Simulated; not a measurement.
# In3SbTe2: relaxation and properties, part 4 of 4

The task, for In3SbTe2: relax cell and atoms, see whether it has a gap, which orbitals make up the states near it and how charge is shared and compare with the cell as listed.

DFT PBE, scalar-relativistic, plane waves, PAW. The steps go on from the part before.

### 6 The cell as listed, for comparison

The input, input.yaml:

```yaml
crystal:
  lattice:
    - [4.4280963236, 0.0, 0.0]
    - [-2.2140481618, 3.8348439066, 0.0]
    - [0.0, 0.0, 10.756447]
  atoms:
    - { symbol: In, position: [0.0, 0.0, 0.5] }
    - { symbol: In, position: [0.33333333, 0.66666667, 0.156926] }
    - { symbol: In, position: [0.66666667, 0.33333333, 0.843074] }
    - { symbol: Sb, position: [0.0, 0.0, 0.0] }
    - { symbol: Te, position: [0.33333333, 0.66666667, 0.671686] }
    - { symbol: Te, position: [0.66666667, 0.33333333, 0.328314] }
basis:
  ecutwfc: 420
kpoints:
  mp_grid: { grid: [9, 9, 4] }
hamiltonian:
  xc: pbe
scf:
  occupations: { method: gaussian, width: 0.1 }
output:
  forces: true
  stress: true
  eigenvalues: true
  populations: true
```

Started as:

```console
> dft run input.yaml --threads 1 --pin off --max-ram 2560MiB --backend cpu --events-out ev --progress --plain --runs-dir out
```

Output, shortened:

```text
[...]
SCF converged after 9 iterations
Free energy (F): -37239.188871 eV
[...]
E sigma→0 (E₀):  -37239.184379 eV
Entropy (-TS):   -0.008985 eV (-1.498 meV/atom)
Fermi energy:    8.954198 eV
[...]
--- Forces (eV/Å), atoms counted from 1 ---
  atom   1  In    -0.00000000     0.00000000     0.00000000
  atom   2  In     0.00000000    -0.00000000    -0.09140330
  atom   3  In     0.00000000     0.00000000     0.09140330
[...]
       -0.298919       0.000000       0.000000
        0.000000      -0.298919       0.000000
        0.000000       0.000000      -0.350394
  P = ⅓ Tr σ = -0.3161 GPa (-3.161 kbar)
--- Band table (eV; the first three rows and the last of 43) ---
[...]
--- Löwdin populations: 6 sites ---
  site symbol       q [e]
     0     In     13.0409
     1     In     13.0387
     2     In     13.0387
     3     Sb     14.9429
     4     Te     15.9105
     5     Te     15.9105
  spilling = 0.001370 (of n_electrons = 86.000000)
```

Wall time 27 s (1 thread of Arm Neoverse V2, shared host); peak memory 0.6 GiB.

Per atom:

```csv
atom,Löwdin electrons
In1,13.04
In2,13.04
In3,13.04
Sb4,14.94
Te5,15.91
Te6,15.91
```

### 7 The listed cell with its atoms relaxed

Changes to input.yaml since step 6:

```diff
@@ -24,2 +24,5 @@
   eigenvalues: true
-  populations: true
+relax:
+  adjacent_minimum: "off"
+  f_tol: 0.01
+  max_steps: 40
```

Started as:

```console
> dft run input.yaml --threads 1 --pin off --max-ram 2560MiB --backend cpu --events-out ev --progress --plain --runs-dir out
```

Output, shortened:

```text
[...]
relax step   4: F+E_penalty+E_count = -37239.19107965 eV  Δ(F+E_penalty+E_count) = -4.875e-9 eV  max|allowed force component| = 8.027e-3 eV/Å  Δτ_max = 0.0000 Å  (2 SCF iters, accepted)
SCF converged after 2 iterations
Free energy (F): -37239.191080 eV
[...]
E sigma→0 (E₀):  -37239.186416 eV
Entropy (-TS):   -0.009328 eV (-1.555 meV/atom)
Fermi energy:    8.946000 eV
[...]
    - { symbol: In, position: [0.33333333333333326, 0.6666666666666665, 0.15511581244381564] }
    - { symbol: In, position: [0.6666666666666666, 0.33333333333333326, 0.8448841875561843] }
    - { symbol: Sb, position: [-7.161710392129154e-36, 1.7438145891150128e-37, -5.375763564483101e-20] }
    - { symbol: Te, position: [0.33333333333333326, 0.6666666666666665, 0.6702814575956554] }
    - { symbol: Te, position: [0.6666666666666666, 0.33333333333333326, 0.32971854240434445] }
```

Run time: 68 s. Hardware: 1 thread of Arm Neoverse V2, shared host; peak memory 0.62 GiB.

### 8 Changing settings: mp_grid.grid [11, 11, 5], chi_scale 0.1

The input, input.yaml:

```yaml
crystal:
  lattice:
    - [4.4280963236, 0.0, 0.0]
    - [-2.2140481618, 3.8348439066, 0.0]
    - [0.0, 0.0, 10.756447]
  atoms:
    - { symbol: In, position: [0.0, 0.0, 0.5] }
    - { symbol: In, position: [0.3333333333, 0.6666666667, 0.1551158124] }
    - { symbol: In, position: [0.6666666667, 0.3333333333, 0.8448841876] }
    - { symbol: Sb, position: [0.0, 0.0, 0.0] }
    - { symbol: Te, position: [0.3333333333, 0.6666666667, 0.6702814576] }
    - { symbol: Te, position: [0.6666666667, 0.3333333333, 0.3297185424] }
basis:
  ecutwfc: 420
kpoints:
  mp_grid: { grid: [11, 11, 5] }
hamiltonian:
  xc: pbe
scf:
  occupations: { method: gaussian, width: 0.1 }
  initial_density: { chi_scale: 0.1 }
output:
  forces: true
  eigenvalues: true
  stress: true
```

Started as:

```console
> dft run input.yaml --threads 1 --pin off --max-ram 2560MiB --backend cpu --events-out ev --progress --plain --runs-dir out
```

Output, shortened:

```text
Warning: RAYON_NUM_THREADS=1 ignored (pool sized by the plan → 1); use --threads N
[...]
Pseudopotentials: kind: paw
Pseudopotential: In, paw, valence charge 13, recommended cutoff 420 eV (normal), In.paw
Pseudopotential: Sb, paw, valence charge 15, recommended cutoff 420 eV (normal), Sb.paw
Pseudopotential: Te, paw, valence charge 16, recommended cutoff 420 eV (normal), Te.paw
Functional definition: PBE
[...]
Crystal: 6 atoms, lattice volume = 182.656 Å³
[...]
  atom   3  In     0.00000000     0.00000000    -0.00334544
  atom   4  Sb     0.00000000     0.00000000     0.00000000
  atom   5  Te    -0.00000000    -0.00000000     0.01090730
  atom   6  Te     0.00000000     0.00000000    -0.01090730
[...]
--- Stress (GPa, compression-positive) ---
       -0.305391       0.000000       0.000000
        0.000000      -0.305391       0.000000
        0.000000       0.000000      -0.321566
  P = ⅓ Tr σ = -0.3108 GPa (-3.108 kbar)
--- Band table (eV; the first three rows and the last of 68) ---
[...]
```

Wall time 32 s (1 thread of Arm Neoverse V2, shared host); peak memory 0.69 GiB.

```csv
run,ending,energy change,pressure (GPa),gap (eV),force (eV/Å),cycles,time
step 7,converged,0,-0.3,0.00,0.01,-,68 s
variant,converged,+1.0 meV/atom,-0.3,0.00,0.01,9,32 s
```

Changing the k-point mesh and start moves the energy by +1.0 meV/atom. The energy is not variational in the mesh, so the sign tells nothing. Of the settings changed, the mesh is the one that moves energies this far.

### 9 Outcome

The summary covers parts 1 to 4. Changes of volume or cell count from the first structure of part 1.

| quantity | value |
| --- | --- |
| relaxed cell | a = 4.420 Å, b = 4.420 Å, c = 10.718 Å, α = 90.00°, β = 90.00°, γ = 120.00° |
| space group (0.01 Å) | P-3m1 (No. 164) |
| volume | 30.23 Å³/atom |
| formation energy (elements from runs with the same settings, not shown) | -0.21 eV/atom |
| gap | none (metal) |
| states at the Fermi level | 1.66 per eV per cell |
| Bader charges | In +0.53 to +0.61, Sb -0.46, Te -0.60 e |
| listed cell | 0.6 meV/atom above the relaxed cell, -0.3 GPa, gap none (metal) |
| listed cell, atoms relaxed | 0.3 meV/atom above the relaxed cell, -0.3 GPa, gap none (metal) |
| step 4, run with occupations.method tetrahedron, width left out (against step 3) | +0.4 meV/atom |
| step 8, run with mp_grid.grid [11, 11, 5], chi_scale 0.1 (against step 7) | +1.0 meV/atom |

**Reading.** The relaxed volume is 0.7 % smaller than at the start. It comes out metallic. Of the projected weight within 0.25 eV of the Fermi level, the largest part is In 5s (28 %) and In 5p (25 %). Bader charges reach 0.6 e, so charge transfer in this metal is moderate. These runs have no spin-orbit coupling; with Sb, Te it would split and shift bands.
